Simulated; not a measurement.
# MoS₂: a line through an energy map

Aim: follow the energy of MoS₂ (R-3m, No. 166; 9 atoms in the cell) along one coordinate, opening across the cut, with the other held at slide along a1 + a2 (5.429 Å) = 0.667.

The COD entry's cell or inner coordinates are ideal or old and differ from later refinements, so a difference from it is no clean test against experiment.

Computed with an electronic-structure code (DFT PBE+D3(BJ), scalar-relativistic, plane waves, PAW, unless a step's input says otherwise).

41 further runs of the same task are left out: 41 set aside as unsound or not needed.

**1. The starting structure**

It takes space group R-3m (No. 166, trigonal). The conventional cell has a = 3.134 Å, b = 3.134 Å, c = 17.865 Å, α = 90.00°, β = 90.00°, γ = 120.00°. Around Mo (site symmetry -3m) lie 6 S at 2.42 Å. S (site symmetry 3m) has 3 Mo at 2.42 Å as nearest neighbours.

Coordinates:

```
CELL_PARAMETERS angstrom
1.56712 0.90477 5.95499
-1.56712 0.90477 5.95499
0.00000 -1.80955 5.95499
ATOMIC_POSITIONS crystal
Mo 0.00000 0.00000 0.00000
S 0.75637 0.75637 0.75637
S 0.24363 0.24363 0.24363
```

It is the result of an earlier relaxation at this level (volume 16.89 Å³/atom; gap on the mesh: none (metal)).

**2. Plan of the line**

Rigid slide and opening across a plane, one cut a cell; the plane is (0 0 1) of the conventional cell, and the faces at the cut hold S and S.

First coordinate, slide along a1 + a2 (5.429 Å): 12 values from 0.000 to 0.917, periodic. Second coordinate, opening across the cut: 7 values from −0.3 to 3.2 Å.

Nothing else is relaxed (rigid halves). Energies count from the perfect crystal. Points are written as (first, second).

**3. The run at (0.667, −0.3 Å)**

input.yaml reads:

```yaml
crystal:
  lattice:
    - [-3.1342314962, 0.0, 0.0]
    - [-1.5671157481, -2.7143240971, 0.0]
    - [-3.1342314962, -1.8095493981, 17.5649660053]
  atoms:
    - { symbol: Mo, position: [0.5536465377, 0.5536465377, 0.1695301934] }
    - { symbol: Mo, position: [0.4349445589, -0.5650554411, 0.8475831616] }
    - { symbol: Mo, position: [-0.0057044517, -0.0057044517, 0.5085566775] }
    - { symbol: S, position: [0.0407873103, 0.0407873103, 0.9388190346] }
    - { symbol: S, position: [0.6001382997, -0.3998617003, 0.5997925505] }
    - { symbol: S, position: [0.1594892891, 0.1594892891, 0.2607660663] }
    - { symbol: S, position: [0.388452797, 0.388452797, 0.4173208045] }
    - { symbol: S, position: [0.9478037864, -0.0521962136, 0.0782943204] }
    - { symbol: S, position: [-0.1708981924, -0.1708981924, 0.7563472887] }
basis:
  ecutwfc: 420
kpoints:
  mp_grid: { grid: [14, 14, 3] }
hamiltonian:
  xc: pbe
  pseudopotentials: { kind: paw, paw: { folder: soft_1 } }
  dispersion: d3bj
scf:
  occupations: { method: gaussian, width: 0.15 }
output:
  forces: true
  stress: true
  eigenvalues: true
```

Started as:

```console
$ dft run input.yaml --threads 4 --pin off --max-ram 8192MiB --backend cpu --events-out ev --progress --plain --runs-dir out
```

What it wrote, cut to the lines that bear on the results:

```text
Warning: crystal.symmetry: narrowed to the stabiliser of the k-point mesh — unitary ops 12 → 4; excluded 8 operations that carry a point of the 14×14×3 mesh (shift [0, 0, 0]) off the mesh (the run samples exactly the mesh kpoints.mp_grid names, as under crystal.symmetry.detect: false, and [...]
Warning: RAYON_NUM_THREADS=4 ignored (pool sized by the plan → 4); use --threads N
[...]
Pseudopotentials: kind: paw
Pseudopotential: Mo, paw, valence charge 14, recommended cutoff 420 eV (normal), <dir>
Pseudopotential: S, paw, valence charge 6, recommended cutoff 420 eV (normal), <dir>
Functional definition: PBE
[...]
Crystal: 9 atoms, lattice volume = 149.431 Å³
Basis set: ecut = 420 eV, 2909 PW (Γ), exchange–correlation on 48×48×240 points (8 copies of the dense FFT grid, shifted against one another)
Bands: 48, of which v1, the nominal top of the filled ones, is band 39 counted from 1 (38 counted from 0)
Symmetry: 4 space group operations
k-points: 162 of 588
[...]
SCF iter   1: F=—  HF=-20291.501977 eV  |F-HF|=—  |Δ(HF+E_count)|=         —  Δρ=6.03e-2  dr2=7.36e0  ethr=3.10e-3  ⟨swp⟩=8.1  Hψ=35992  notcnv=0
[...]
SCF iter  10: F=-20289.255815 eV  HF=-20289.255815 eV  |F-HF|=1.83e-9  |Δ(HF+E_count)|=   4.10e-9  Δρ=1.85e-6  dr2=8.85e-9  ethr=1.28e-10  ⟨swp⟩=12.3  Hψ=37462  notcnv=0
[...]
SCF converged after 10 iterations
Free energy (F): -20289.255815 eV
[...]
E sigma→0 (E₀):  -20289.235926 eV
Entropy (-TS):   -0.039779 eV (-4.420 meV/atom)
Fermi energy:    12.331941 eV
[...]
--- Forces (eV/Å), atoms counted from 1 ---
  atom   1  Mo    -0.00002457    -0.00001419    -0.10172822
  atom   2  Mo     0.00002457     0.00001419     0.10172822
  atom   3  Mo     0.00000000     0.00000000    -0.00000000
  atom   4  S      0.00000547     0.00000316    -1.56636850
  atom   5  S      0.00002397     0.00001384    -0.02811116
  atom   6  S      0.00000757     0.00000437     0.02223905
  atom   7  S     -0.00002397    -0.00001384     0.02811116
  atom   8  S     -0.00000547    -0.00000316     1.56636850
[...]
--- Stress (GPa, compression-positive) ---
        1.323963       0.000145      -0.000102
        0.000145       1.323796      -0.000059
       -0.000102      -0.000059       3.806140
  P = ⅓ Tr σ = 2.1513 GPa (21.513 kbar)
--- Band table (eV; the first three rows and the last of 162) ---
[...]
```

Wall time 12 s (4 threads of Intel Xeon 6975P-C (Granite Rapids), shared host); peak memory 1 GiB.

That is 1.233 J/m² from the zero.

**4. The run at (0.667, 0.0 Å)**

input.yaml reads:

```yaml
crystal:
  lattice:
    - [-3.1342314962, 0.0, 0.0]
    - [-1.5671157481, -2.7143240971, 0.0]
    - [-3.1342314962, -1.8095493981, 17.8649660053]
  atoms:
    - { symbol: Mo, position: [0.5555444444, 0.5555444444, 0.1666833333] }
    - { symbol: Mo, position: [0.4444333333, -0.5555666667, 0.83335] }
    - { symbol: Mo, position: [-1.11111e-05, -1.11111e-05, 0.5000166667] }
    - { symbol: S, position: [0.051297479, 0.051297479, 0.9230537815] }
    - { symbol: S, position: [0.6068530346, -0.3931469654, 0.5897204482] }
    - { symbol: S, position: [0.1624085901, 0.1624085901, 0.2563871148] }
    - { symbol: S, position: [0.3931247432, 0.3931247432, 0.4103128852] }
    - { symbol: S, position: [0.9486802988, -0.0513197012, 0.0769795518] }
    - { symbol: S, position: [-0.1624308123, -0.1624308123, 0.7436462185] }
basis:
  ecutwfc: 420
kpoints:
  mp_grid: { grid: [14, 14, 3] }
hamiltonian:
  xc: pbe
  pseudopotentials: { kind: paw, paw: { folder: soft_1 } }
  dispersion: d3bj
scf:
  occupations: { method: gaussian, width: 0.15 }
output:
  forces: true
  stress: true
  eigenvalues: true
```

Started as:

```console
$ dft run input.yaml --threads 4 --pin off --max-ram 8192MiB --backend cpu --events-out ev --progress --plain --runs-dir out
```

What it wrote, cut to the lines that bear on the results:

```text
Warning: crystal.symmetry: narrowed to the stabiliser of the k-point mesh — unitary ops 12 → 4; excluded 8 operations that carry a point of the 14×14×3 mesh (shift [0, 0, 0]) off the mesh (the run samples exactly the mesh kpoints.mp_grid names, as under crystal.symmetry.detect: false, and [...]
Warning: RAYON_NUM_THREADS=4 ignored (pool sized by the plan → 4); use --threads N
[...]
[... 4 set-up lines as earlier in the session ...]
[...]
Crystal: 9 atoms, lattice volume = 151.983 Å³
Basis set: ecut = 420 eV, 2933 PW (Γ), exchange–correlation on 48×48×250 points (8 copies of the dense FFT grid, shifted against one another)
Bands: 48, of which v1, the nominal top of the filled ones, is band 39 counted from 1 (38 counted from 0)
[... 1 set-up line as earlier in the session ...]
k-points: 162 of 588
[...]
SCF iter   1: F=—  HF=-20291.825027 eV  |F-HF|=—  |Δ(HF+E_count)|=         —  Δρ=6.02e-2  dr2=7.19e0  ethr=3.10e-3  ⟨swp⟩=8.3  Hψ=36060  notcnv=0
[...]
SCF iter  11: F=-20289.602270 eV  HF=-20289.602270 eV  |F-HF|=6.06e-9  |Δ(HF+E_count)|=   1.34e-8  Δρ=1.10e-6  dr2=8.53e-9  ethr=1.28e-10  ⟨swp⟩=11.9  Hψ=33594  notcnv=0
[...]
SCF converged after 11 iterations
Free energy (F): -20289.602270 eV
[...]
E sigma→0 (E₀):  -20289.585613 eV
Entropy (-TS):   -0.033315 eV (-3.702 meV/atom)
Fermi energy:    12.029506 eV
[...]
--- Forces (eV/Å), atoms counted from 1 ---
  atom   1  Mo    -0.00002522    -0.00001456    -0.09018835
  atom   2  Mo     0.00002522     0.00001456     0.09018835
  atom   3  Mo     0.00000000     0.00000000     0.00000000
  atom   4  S      0.00000175     0.00000101    -0.85950576
  atom   5  S      0.00001185     0.00000684    -0.00931787
  atom   6  S      0.00000443     0.00000256     0.02878903
  atom   7  S     -0.00001185    -0.00000684     0.00931787
  atom   8  S     -0.00000175    -0.00000101     0.85950576
[...]
--- Stress (GPa, compression-positive) ---
        0.549136       0.000177      -0.000114
        0.000177       0.548931      -0.000066
       -0.000114      -0.000066       2.207469
  P = ⅓ Tr σ = 1.1018 GPa (11.018 kbar)
--- Band table (eV; the first three rows and the last of 162) ---
[...]
```

Run time: 12 s. Hardware: 4 threads of Intel Xeon 6975P-C (Granite Rapids), shared host; peak memory 1.1 GiB.

That is 0.580 J/m² from the zero.

**5. Point (0.667, 1.2 Å)**

input.yaml reads:

```yaml
crystal:
  lattice:
    - [-3.1342314962, 0.0, 0.0]
    - [-1.5671157481, -2.7143240971, 0.0]
    - [-3.1342314962, -1.8095493981, 19.0649660053]
  atoms:
    - { symbol: Mo, position: [0.5625387746, 0.5625387746, 0.1561918381] }
    - { symbol: Mo, position: [0.4794021867, -0.5205978133, 0.78089672] }
    - { symbol: Mo, position: [0.0209704806, 0.0209704806, 0.4685442791] }
    - { symbol: S, position: [0.0900304631, 0.0900304631, 0.8649543053] }
    - { symbol: S, position: [0.6315987571, -0.3684012429, 0.5526018644] }
    - { symbol: S, position: [0.173167051, 0.173167051, 0.2402494234] }
    - { symbol: S, position: [0.4103422042, 0.4103422042, 0.3844866937] }
    - { symbol: S, position: [0.9519104982, -0.0480895018, 0.0721342528] }
    - { symbol: S, position: [-0.1312260898, -0.1312260898, 0.6968391347] }
basis:
  ecutwfc: 420
kpoints:
  mp_grid: { grid: [14, 14, 3] }
hamiltonian:
  xc: pbe
  pseudopotentials: { kind: paw, paw: { folder: soft_1 } }
  dispersion: d3bj
scf:
  occupations: { method: gaussian, width: 0.15 }
output:
  forces: true
  stress: true
  eigenvalues: true
```

Started as:

```console
$ dft run input.yaml --threads 4 --pin off --max-ram 8192MiB --backend cpu --events-out ev --progress --plain --runs-dir out
```

What it wrote, cut to the lines that bear on the results:

```text
Warning: crystal.symmetry: narrowed to the stabiliser of the k-point mesh — unitary ops 12 → 4; excluded 8 operations that carry a point of the 14×14×3 mesh (shift [0, 0, 0]) off the mesh (the run samples exactly the mesh kpoints.mp_grid names, as under crystal.symmetry.detect: false, and [...]
Warning: RAYON_NUM_THREADS=4 ignored (pool sized by the plan → 4); use --threads N
[...]
[... 4 set-up lines as earlier in the session ...]
[...]
Crystal: 9 atoms, lattice volume = 162.192 Å³
Basis set: ecut = 420 eV, 3135 PW (Γ), exchange–correlation on 48×48×270 points (8 copies of the dense FFT grid, shifted against one another)
Bands: 48, of which v1, the nominal top of the filled ones, is band 39 counted from 1 (38 counted from 0)
[... 1 set-up line as earlier in the session ...]
k-points: 162 of 588
[...]
SCF iter   1: F=—  HF=-20291.954350 eV  |F-HF|=—  |Δ(HF+E_count)|=         —  Δρ=5.85e-2  dr2=7.16e0  ethr=3.10e-3  ⟨swp⟩=8.5  Hψ=37000  notcnv=0
[...]
SCF iter   9: F=-20289.751533 eV  HF=-20289.751533 eV  |F-HF|=2.37e-9  |Δ(HF+E_count)|=   2.06e-8  Δρ=1.98e-6  dr2=6.24e-9  ethr=1.28e-10  ⟨swp⟩=5.0  Hψ=28522  notcnv=0
[...]
SCF converged after 9 iterations
Free energy (F): -20289.751533 eV
[...]
E sigma→0 (E₀):  -20289.737350 eV
Entropy (-TS):   -0.028365 eV (-3.152 meV/atom)
Fermi energy:    10.921769 eV
[...]
--- Forces (eV/Å), atoms counted from 1 ---
  atom   1  Mo    -0.00000057    -0.00000033    -0.01445444
  atom   2  Mo     0.00000057     0.00000033     0.01445444
  atom   3  Mo     0.00000000    -0.00000000     0.00000000
  atom   4  S     -0.00000016    -0.00000009     0.11408850
  atom   5  S      0.00000025     0.00000014     0.00812929
  atom   6  S     -0.00000025    -0.00000014     0.03157038
  atom   7  S     -0.00000025    -0.00000014    -0.00812929
  atom   8  S      0.00000016     0.00000009    -0.11408850
[...]
--- Stress (GPa, compression-positive) ---
        0.055631       0.000006      -0.000018
        0.000006       0.055625      -0.000011
       -0.000018      -0.000011      -0.259656
  P = ⅓ Tr σ = -0.0495 GPa (-0.495 kbar)
--- Band table (eV; the first three rows and the last of 162) ---
[...]
```

It took 11 s on 4 threads of Intel Xeon 6975P-C (Granite Rapids), shared host; peak memory 1.1 GiB.

Energy on the map's scale: 0.299 J/m².

(Continued in part 2 of 2.)
